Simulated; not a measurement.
# ZrS2: a frozen normal mode, part 2 of 2

Aim: for ZrS2, trace the energy along mode 11.

DFT PBE+D3(BJ), scalar-relativistic, plane waves, PAW. The steps go on from the part before.

**10. Point x = 0.125 Å**

Input file input.yaml:

```yaml
crystal:
  lattice:
    - [3.6350197006, 0.0, 0.0]
    - [-1.8175098503, 3.148019404, 0.0]
    - [0.0, 0.0, 11.4454908644]
  atoms:
    - { symbol: Zr, position: [0.0, 0.0, 0.0] }
    - { symbol: Zr, position: [0.0, 0.0, 0.5] }
    - { symbol: S, position: [0.3134795802, 0.6269591605, 0.1276226942] }
    - { symbol: S, position: [0.3531870864, 0.7063741729, 0.6276226942] }
    - { symbol: S, position: [0.6468129136, 0.2936258271, 0.3723773058] }
    - { symbol: S, position: [0.6865204198, 0.3730408395, 0.8723773058] }
basis:
  ecutwfc: 420
kpoints:
  mp_grid: { grid: [12, 12, 4] }
hamiltonian:
  xc: pbe
  dispersion: d3bj
scf:
  occupations: { method: gaussian, width: 0.05 }
output:
  forces: true
  stress: true
  eigenvalues: true
```

Launch:

```bash
$ dft run input.yaml --threads 2 --pin off --max-ram 5120MiB --backend cpu --events-out ev --progress --plain --runs-dir out
```

Standard output, cut to the lines that bear on the results:

```text
Warning: RAYON_NUM_THREADS=2 ignored (pool sized by the plan → 2); use --threads N
[...]
Pseudopotentials: kind: paw
Pseudopotential: Zr, paw, valence charge 12, recommended cutoff 420 eV (normal), Zr.paw
Pseudopotential: S, paw, valence charge 6, recommended cutoff 420 eV (normal), S.paw
Functional definition: PBE
[...]
Crystal: 6 atoms, lattice volume = 130.972 Å³
Basis set: ecut = 420 eV, 2499 PW (Γ), exchange–correlation on 50×50×160 points (8 copies of the dense FFT grid, shifted against one another)
Bands: 30, of which v1, the nominal top of the filled ones, is band 24 counted from 1 (23 counted from 0)
Symmetry: 4 space group operations
Space group: C2/m (ITA 12), of the structure as read, at distance tolerance 5.1e-5 Å
k-points: 164 of 576
[...]
SCF iter   1: F=—  HF=-11987.114636 eV  |F-HF|=—  |Δ(HF+E_count)|=         —  Δρ=1.45e-3  dr2=2.89e-3  ethr=1.77e-3  ⟨swp⟩=6.0  Hψ=21884  notcnv=0
[...]
SCF iter   7: F=-11987.113174 eV  HF=-11987.113174 eV  |F-HF|=5.26e-9  |Δ(HF+E_count)|=   6.05e-8  Δρ=2.22e-6  dr2=1.34e-8  ethr=2.08e-10  ⟨swp⟩=6.6  Hψ=17518  notcnv=0
[...]
SCF converged after 7 iterations
Free energy (F): -11987.113174 eV
[...]
E sigma→0 (E₀):  -11987.113174 eV
Fermi energy:    8.085074 eV
[...]
--- Forces (eV/Å), atoms counted from 1 ---
  atom   1  Zr     0.00000000     0.00000000     0.00000000
  atom   2  Zr     0.00000000     0.00000000     0.00000000
  atom   3  S      0.00000000     1.01063853     0.18216965
  atom   4  S      0.00000000    -0.79514903     0.15832850
  atom   5  S      0.00000000     0.79514903    -0.15832850
  atom   6  S      0.00000000    -1.01063853    -0.18216965
[...]
--- Stress (GPa, compression-positive) ---
        0.333271       0.000000       0.000000
        0.000000       0.565965       0.755478
        0.000000       0.755478       1.183334
  P = ⅓ Tr σ = 0.6942 GPa (6.942 kbar)
--- Band table (eV; the first three rows and the last of 164) ---
[...]
```

Wall time 18 s (2 threads of AMD EPYC 7R43 (Zen 3), shared host); peak memory 0.74 GiB.

**11. At x = 0.075 Å**

Input file input.yaml:

```yaml
crystal:
  lattice:
    - [3.6350197006, 0.0, 0.0]
    - [-1.8175098503, 3.148019404, 0.0]
    - [0.0, 0.0, 11.4454908644]
  atoms:
    - { symbol: Zr, position: [0.0, 0.0, 0.0] }
    - { symbol: Zr, position: [0.0, 0.0, 0.5] }
    - { symbol: S, position: [0.3214210815, 0.6428421629, 0.1276226942] }
    - { symbol: S, position: [0.3452455852, 0.6904911704, 0.6276226942] }
    - { symbol: S, position: [0.6547544148, 0.3095088296, 0.3723773058] }
    - { symbol: S, position: [0.6785789185, 0.3571578371, 0.8723773058] }
basis:
  ecutwfc: 420
kpoints:
  mp_grid: { grid: [12, 12, 4] }
hamiltonian:
  xc: pbe
  dispersion: d3bj
scf:
  occupations: { method: gaussian, width: 0.05 }
output:
  forces: true
  stress: true
  eigenvalues: true
```

Launch:

```bash
$ dft run input.yaml --threads 2 --pin off --max-ram 5120MiB --backend cpu --events-out ev --progress --plain --runs-dir out
```

Standard output, cut to the lines that bear on the results:

```text
Warning: RAYON_NUM_THREADS=2 ignored (pool sized by the plan → 2); use --threads N
[...]
[... 4 set-up lines as earlier in the session ...]
[...]
Crystal: 6 atoms, lattice volume = 130.972 Å³
Basis set: ecut = 420 eV, 2499 PW (Γ), exchange–correlation on 50×50×160 points (8 copies of the dense FFT grid, shifted against one another)
Bands: 30, of which v1, the nominal top of the filled ones, is band 24 counted from 1 (23 counted from 0)
[... 2 set-up lines as earlier in the session ...]
k-points: 164 of 576
[...]
SCF iter   1: F=—  HF=-11987.258902 eV  |F-HF|=—  |Δ(HF+E_count)|=         —  Δρ=1.40e-3  dr2=3.13e-3  ethr=1.77e-3  ⟨swp⟩=6.0  Hψ=21851  notcnv=0
[...]
SCF iter   6: F=-11987.257454 eV  HF=-11987.257454 eV  |F-HF|=3.20e-8  |Δ(HF+E_count)|=   2.35e-7  Δρ=5.30e-6  dr2=7.63e-8  ethr=2.08e-10  ⟨swp⟩=6.7  Hψ=19017  notcnv=0
[...]
SCF converged after 6 iterations
Free energy (F): -11987.257454 eV
[...]
E sigma→0 (E₀):  -11987.257454 eV
Fermi energy:    8.101414 eV
[...]
--- Forces (eV/Å), atoms counted from 1 ---
  atom   1  Zr     0.00000000     0.00000000     0.00000000
  atom   2  Zr     0.00000000     0.00000000     0.00000000
  atom   3  S      0.00000000     0.57901641     0.06218571
  atom   4  S      0.00000000    -0.50171136     0.05707936
  atom   5  S      0.00000000     0.50171136    -0.05707936
  atom   6  S      0.00000000    -0.57901641    -0.06218571
[...]
--- Stress (GPa, compression-positive) ---
        0.101335       0.000000       0.000000
        0.000000       0.183595       0.270875
        0.000000       0.270875       0.400701
  P = ⅓ Tr σ = 0.2285 GPa (2.285 kbar)
--- Band table (eV; the first three rows and the last of 164) ---
[...]
```

It took 16 s on 2 threads of AMD EPYC 7R43 (Zen 3), shared host; peak memory 0.77 GiB.

**12. At x = 0.025 Å**

Input file input.yaml:

```yaml
crystal:
  lattice:
    - [3.6350197006, 0.0, 0.0]
    - [-1.8175098503, 3.148019404, 0.0]
    - [0.0, 0.0, 11.4454908644]
  atoms:
    - { symbol: Zr, position: [0.0, 0.0, 0.0] }
    - { symbol: Zr, position: [0.0, 0.0, 0.5] }
    - { symbol: S, position: [0.3293625827, 0.6587251654, 0.1276226942] }
    - { symbol: S, position: [0.337304084, 0.6746081679, 0.6276226942] }
    - { symbol: S, position: [0.662695916, 0.3253918321, 0.3723773058] }
    - { symbol: S, position: [0.6706374173, 0.3412748346, 0.8723773058] }
basis:
  ecutwfc: 420
kpoints:
  mp_grid: { grid: [12, 12, 4] }
hamiltonian:
  xc: pbe
  dispersion: d3bj
scf:
  occupations: { method: gaussian, width: 0.05 }
output:
  forces: true
  stress: true
  eigenvalues: true
```

Launch:

```bash
$ dft run input.yaml --threads 2 --pin off --max-ram 5120MiB --backend cpu --events-out ev --progress --plain --runs-dir out
```

Standard output, cut to the lines that bear on the results:

```text
[...]
SCF converged after 6 iterations
Free energy (F): -11987.329457 eV
[...]
E sigma→0 (E₀):  -11987.329457 eV
Fermi energy:    8.115017 eV
[...]
--- Forces (eV/Å), atoms counted from 1 ---
  atom   1  Zr     0.00000000     0.00000000     0.00000000
  atom   2  Zr     0.00000000     0.00000000     0.00000000
  atom   3  S      0.00000000     0.18418054     0.00447781
  atom   4  S      0.00000000    -0.17560576     0.00428330
  atom   5  S      0.00000000     0.17560576    -0.00428330
  atom   6  S      0.00000000    -0.18418054    -0.00447781
[...]
--- Stress (GPa, compression-positive) ---
       -0.016374       0.000000       0.000000
        0.000000      -0.007314       0.030037
        0.000000       0.030037       0.009818
  P = ⅓ Tr σ = -0.0046 GPa (-0.046 kbar)
--- Band table (eV; the first three rows and the last of 164) ---
[...]
```

Wall time 16 s (2 threads of AMD EPYC 7R43 (Zen 3), shared host); peak memory 0.77 GiB.

**13. Results of the scan**

All points in order; energies are free energies above the reference cell:

```tsv
x (Å)	ΔE (meV/cell)	force along the mode (eV/Å)	pressure (GPa)	gap on the mesh (eV)
-0.200	578.5	5.815	1.8	0.31
-0.100	144.1	2.885	0.4	0.54
0.000	0.0	0.000	0.0	0.66
0.025	9.0	-0.720	0.0	0.65
0.050	36.0	-1.440	0.1	0.63
0.075	81.0	-2.161	0.2	0.59
0.125	225.3	-3.611	0.7	0.49
0.150	324.7	-4.342	1.0	0.44
0.175	442.4	-5.076	1.4	0.37
```

Not run, since symmetry makes them alike: 0.200 repeats -0.200, -0.150 repeats 0.150, 0.100 repeats -0.100, -0.050 repeats 0.050. Energy, pressure and gap are the same there.

**14. What came out**

The summary covers parts 1 to 2.

| quantity | value |
| --- | --- |
| harmonic wavenumber of the mode | 247 cm⁻¹ |
| the same from the force at an amplitude of 0.025 Å | 247 cm⁻¹ |
| step 9, run with xc rpbe, dr2_threshold 1.0e-08, ecutwfc left out (against step 8) | converged; the pressure goes from 1.4 to -7.9 GPa; the gap on the mesh goes from 0.37 to 0.43 eV |

The force at the smallest amplitude gives 247 cm⁻¹ against 247 cm⁻¹ from the phonon run, so the curve is close to a parabola there. The undisturbed cell stays the lowest of the sampled points. The gap on the mesh stays between 0.31 and 0.66 eV.
